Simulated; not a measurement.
# Ga₂HCl (singlet): one geometry, many settings

Aim: run Ga₂HCl (singlet) at one geometry under a spread of methods and options, and see what each costs and gives.

The runs use an electronic-structure code, Gaussian basis; the settings change from run to run.

26 further runs of the same task are left out: 8 that didn't finish, 18 set aside as unsound or not needed.

## (1) What is computed

The geometry is a PBE0/def2-TZVP stationary point (not a proven minimum) of the parent state, kept for this charge and spin. No spin-orbit coupling is included. The filled d shell of Ga may be among the frozen orbitals whatever the setting's name suggests; the logs give the count.

4 atoms, charge 0, spin multiplicity 1.

Atoms are counted from 1 here; the program's logs count them from 0.

Bond lengths: Cl1–Ga2 2.162 Å, Ga2–Ga3 2.481 Å, Ga2–H4 1.564 Å. Angles: Cl1–Ga2–Ga3 111.4°, Cl1–Ga2–H4 121.9°, Ga3–Ga2–H4 126.7°.

As a file:

```csv
atom,x (Å),y (Å),z (Å)
Cl1,0.0000,-0.8405,2.1180
Ga2,0.0000,0.6915,0.5929
Ga3,0.0000,-0.2961,-1.6836
H4,0.0000,2.2142,0.9518
```

## (2) BCCD(T) on UHF/cc-pVDZ

Input file in.yaml:

```yaml
crystal:
  periodic: [false, false, false]
  atoms:
    - {symbol: Cl, position_ang: [0.000000, -0.840515, 2.118041]}
    - {symbol: Ga, position_ang: [0.000000, 0.691492, 0.592878]}
    - {symbol: Ga, position_ang: [0.000000, -0.296113, -1.683627]}
    - {symbol: H, position_ang: [0.000000, 2.214155, 0.951803]}
basis:
  gaussian: {orbitals: cc-pVDZ}
magnetization: {spin_polarized: true, initial_magnetization: 0}
correlation: {method: bccd_t, electrons: outside_noble_gas}
output: {forces: true}
```

Started as:

```sh
$ dft run in.yaml --threads 1 --pin off --events-out ev --progress --plain --max-ram 2393MiB
```

What it wrote (excerpt; [...] marks lines left out):

```text
Functional definition: HF
  name "HF"
  cite "Fock, Z. Phys. 61, 126 (1930) doi:10.1007/BF01340294"
  parent pbe
[...]
884 factors; integrals over basis functions are off by at most 8.0e-4 eV
[...]
mean field -117187.39247851 eV, -4306.5572411175 hartree, gradient 2.2e-6 eV, S^2 0.588223; 14 other end points of the search recorded, 0 dependent functions left out
determinant -117187.39247851 eV, -4306.5572411175 hartree, with singles and doubles -117194.49562166 eV, -4306.8182768138 hartree
determinant -117186.71168568 eV, -4306.5322224428 hartree, with singles and doubles -117193.70334333 eV, -4306.7891611221 hartree
determinant -117186.12245108 eV, -4306.5105684706 hartree, with singles and doubles -117193.08556007 eV, -4306.7664580063 hartree
determinant -117184.48419061 eV, -4306.4503635085 hartree, with singles and doubles -117191.60120484 eV, -4306.7119089576 hartree
determinant -117184.05010972 eV, -4306.4344113303 hartree, with singles and doubles -117191.68419846 eV, -4306.7149589169 hartree
33 core orbitals not correlated: weight in the atoms' cores, before any rotation towards them, 0.984 or more for the frozen orbitals, at most 0.020 for the correlated occupied ones
reference -117187.39247851 eV, -4306.5572411175 hartree; 7, 7 occupied and 37, 37 virtual orbitals, 884 factors
second order -6.00853384 eV of doubles, -0.00000000 eV of singles
cycle   1  -7.15657204 eV  change   -5.3e-2 eV  update   2.5e-2
[...]
cycle  21  -7.17572896 eV  change   -3.2e-7 eV  update   2.3e-7
perturbative correction -0.17457095 eV, -0.0064153639 hartree
[...]
Total energy: -117194.74277841 eV, -4306.8273596567 hartree
Atom 0 at     0.000000    -0.840515     2.118041 Å, force    -0.000000    -0.405734     0.783443 eV/Å
Atom 1 at     0.000000     0.691492     0.592878 Å, force     0.000000     0.695640     0.208331 eV/Å
Atom 2 at     0.000000    -0.296113    -1.683627 Å, force    -0.000000    -0.780108    -1.610759 eV/Å
Atom 3 at     0.000000     2.214155     0.951803 Å, force    -0.000000     0.490202     0.618984 eV/Å
Dipole moment:     0.000000     0.216070    -0.375991 e Å
```

Wall time 47 s (1 thread of Arm Neoverse V2, shared host).

From the report: ⟨S²⟩ of the determinant 0.588 (pure singlet: 0.00); correlation -7.3503 eV; largest double amplitude 0.08. The determinant is far from a pure spin state, so its energy mixes those of several spin states (harmless only where they are near-degenerate, as at dissociation).

## (3) BCCD(T) on RHF/cc-pVDZ

Edit in.yaml of step 2 so:

```diff
@@ -9,4 +9,4 @@
   gaussian: {orbitals: cc-pVDZ}
-magnetization: {spin_polarized: true, initial_magnetization: 0}
+magnetization: {spin_polarized: false}
 correlation: {method: bccd_t, electrons: outside_noble_gas}
-output: {forces: true}
+scf: {lower_state_search: off}
```

Launched as before.

What it wrote (excerpt; [...] marks lines left out):

```text
Functional definition: HF
  name "HF"
  cite "Fock, Z. Phys. 61, 126 (1930) doi:10.1007/BF01340294"
  parent pbe
[...]
884 factors; integrals over basis functions are off by at most 8.0e-4 eV
[...]
mean field -117187.25265823 eV, -4306.5521028173 hartree, gradient 2.7e-6 eV, S^2 0.000000; 0 other end points of the search recorded, 0 dependent functions left out
33 core orbitals not correlated: weight in the atoms' cores, before any rotation towards them, 0.984 or more for the frozen orbitals, at most 0.021 for the correlated occupied ones
reference -117187.25265823 eV, -4306.5521028173 hartree; 7, 7 occupied and 37, 37 virtual orbitals, 884 factors
second order -6.27102983 eV of doubles, -0.00000000 eV of singles
cycle   1  -7.00651582 eV  change   -7.4e-1 eV  update   8.3e-2
[...]
cycle  11  -7.32132212 eV  change   -2.3e-6 eV  update   1.6e-5
perturbative correction -0.17454649 eV, -0.0064144653 hartree
Total energy: -117194.74852685 eV, -4306.8275709081 hartree
Checks for a lower state left out: stability, starts, cluster_reference, orbital_swaps, neighbouring_geometries, increment
```

It took 1.6 s on 1 thread of Arm Neoverse V2, shared host.

From the report: correlation -7.4959 eV; largest double amplitude 0.08.

## (4) CCSD/cc-pVDZ

Edit in.yaml of step 3 so:

```diff
@@ -9,4 +9,4 @@
   gaussian: {orbitals: cc-pVDZ}
-magnetization: {spin_polarized: false}
-correlation: {method: bccd_t, electrons: outside_noble_gas}
-scf: {lower_state_search: off}
+magnetization: {spin_polarized: true, initial_magnetization: 0}
+hamiltonian: {xc: {name: r2SCAN}}
+correlation: {method: ccsd, electrons: outside_noble_gas}
```

Same command.

What it wrote (excerpt; [...] marks lines left out):

```text
Functional definition: r2SCAN
  name "r2SCAN"
  cite "Furness, Kaplan, Ning, Perdew & Sun, J. Phys. Chem. Lett. 11, 8208 (2020) doi:10.1021/acs.jpclett.0c02405"
  cite "Furness, Kaplan, Ning, Perdew & Sun, J. Phys. Chem. Lett. 11, 9248 (2020) doi:10.1021/acs.jpclett.0c03077"
  parent r2scan
[...]
884 factors; integrals over basis functions are off by at most 8.0e-4 eV
[...]
mean field -117292.32421197 eV, -4310.4134111972 hartree, gradient 1.9e-6 eV, S^2 0.349858; 12 other end points of the search recorded, 0 dependent functions left out
33 core orbitals not correlated: weight in the atoms' cores, before any rotation towards them, 0.988 or more for the frozen orbitals, at most 0.017 for the correlated occupied ones
reference -117186.39939453 eV, -4306.5207459544 hartree; 7, 7 occupied and 37, 37 virtual orbitals, 884 factors
second order -6.38851149 eV of doubles, -0.30105294 eV of singles
cycle   1  -7.21763663 eV  change   -5.4e-1 eV  update   8.2e-2
[...]
cycle  16  -7.60374197 eV  change    3.7e-6 eV  update   8.4e-6
Total energy: -117194.00313649 eV, -4306.8001783177 hartree
```

It took 49 s on 1 thread of Arm Neoverse V2, shared host.

From the report: ⟨S²⟩ of the determinant 0.350 (pure singlet: 0.00); correlation -7.6037 eV; T1 0.069; largest double amplitude 0.09. The orbitals are Kohn-Sham ones, so correlation energy and T1 don't compare with those on Hartree-Fock orbitals.

## (5) BCCD on RHF/cc-pVDZ

Edit in.yaml of step 4 so:

```diff
@@ -9,4 +9,6 @@
   gaussian: {orbitals: cc-pVDZ}
-magnetization: {spin_polarized: true, initial_magnetization: 0}
-hamiltonian: {xc: {name: r2SCAN}}
-correlation: {method: ccsd, electrons: outside_noble_gas}
+magnetization: {spin_polarized: false}
+correlation: {method: bccd, electrons: valence}
+accuracy: high
+scf: {lower_state_search: full}
+output: {forces: true}
```

The command is unchanged.

What it wrote (excerpt; [...] marks lines left out):

```text
Functional definition: HF
  name "HF"
  cite "Fock, Z. Phys. 61, 126 (1930) doi:10.1007/BF01340294"
  parent pbe
[...]
1646 factors; integrals over basis functions are off by at most 4.5e-9 eV
[...]
mean field -117187.25293674 eV, -4306.5521130523 hartree, gradient 1.8e-8 eV, S^2 0.000000; 1 other end points of the search recorded, 0 dependent functions left out; unrestricted orbitals would lower it
determinant -117187.25293674 eV, -4306.5521130523 hartree, with singles and doubles -117195.64919519 eV, -4306.8606698591 hartree
determinant -117184.05040616 eV, -4306.4344222240 hartree, with singles and doubles -117192.70500078 eV, -4306.7524727100 hartree
23 core orbitals not correlated: weight in the atoms' cores, before any rotation towards them, 1.000 or more for the frozen orbitals, at most 0.000 for the correlated occupied ones
reference -117187.25293674 eV, -4306.5521130523 hartree; 17, 17 occupied and 37, 37 virtual orbitals, 1646 factors
second order -7.33464286 eV of doubles, -0.00000000 eV of singles
cycle   1  -8.38110284 eV  change    1.5e-2 eV  update   5.5e-3
[...]
cycle  24  -8.37954824 eV  change   -1.0e-9 eV  update  9.7e-10
[...]
Total energy: -117195.63248498 eV, -4306.8600557702 hartree
Atom 0 at     0.000000    -0.840515     2.118041 Å, force    -0.000000    -0.317879     0.711369 eV/Å
Atom 1 at     0.000000     0.691492     0.592878 Å, force    -0.000000     0.752142     0.162713 eV/Å
Atom 2 at     0.000000    -0.296113    -1.683627 Å, force     0.000000    -0.707134    -1.451507 eV/Å
Atom 3 at     0.000000     2.214155     0.951803 Å, force     0.000000     0.272871     0.577425 eV/Å
Dipole moment:     0.000000     0.226051    -0.396568 e Å
```

Run time: 37 s. Hardware: 1 thread of Arm Neoverse V2, shared host; peak memory 0.51 GiB.

From the report: correlation -8.3795 eV; largest double amplitude 0.08.

## (6) All runs side by side

Where basis and cores are those of an earlier RCCSDT(Q)/cc-pVDZ run (-117194.7883 eV), and the state is the same kind, the miss against it is given.

```csv
level,correlated,functions,energy (eV),from RCCSDT(Q) (meV),time
BCCD(T) on UHF/cc-pVDZ,outside noble gas,77,-117194.7428,45.5,47 s
BCCD(T) on RHF/cc-pVDZ,outside noble gas,77,-117194.7485,39.7,1.6 s
CCSD/cc-pVDZ (on r2SCAN orbitals),outside noble gas,77,-117194.0031,785.1,49 s
BCCD on RHF/cc-pVDZ,valence,77,-117195.6325,,37 s
```

## (7) Results

| quantity | value |
| --- | --- |
| runs | 4 |
| quickest | BCCD(T) on RHF/cc-pVDZ, 1.6 s |
| slowest | CCSD/cc-pVDZ (on r2SCAN orbitals), 49 s |

Total energies in different bases, with other cores or another treatment of relativity can't be set against each other. CCSD/cc-pVDZ (on r2SCAN orbitals) took 31 times as long as BCCD(T) on RHF/cc-pVDZ; the jobs differ in more than the method. Among the correlated runs with a miss given, it spans +40 to +785 meV. Cores frozen from Kohn-Sham orbitals shift the total energy.
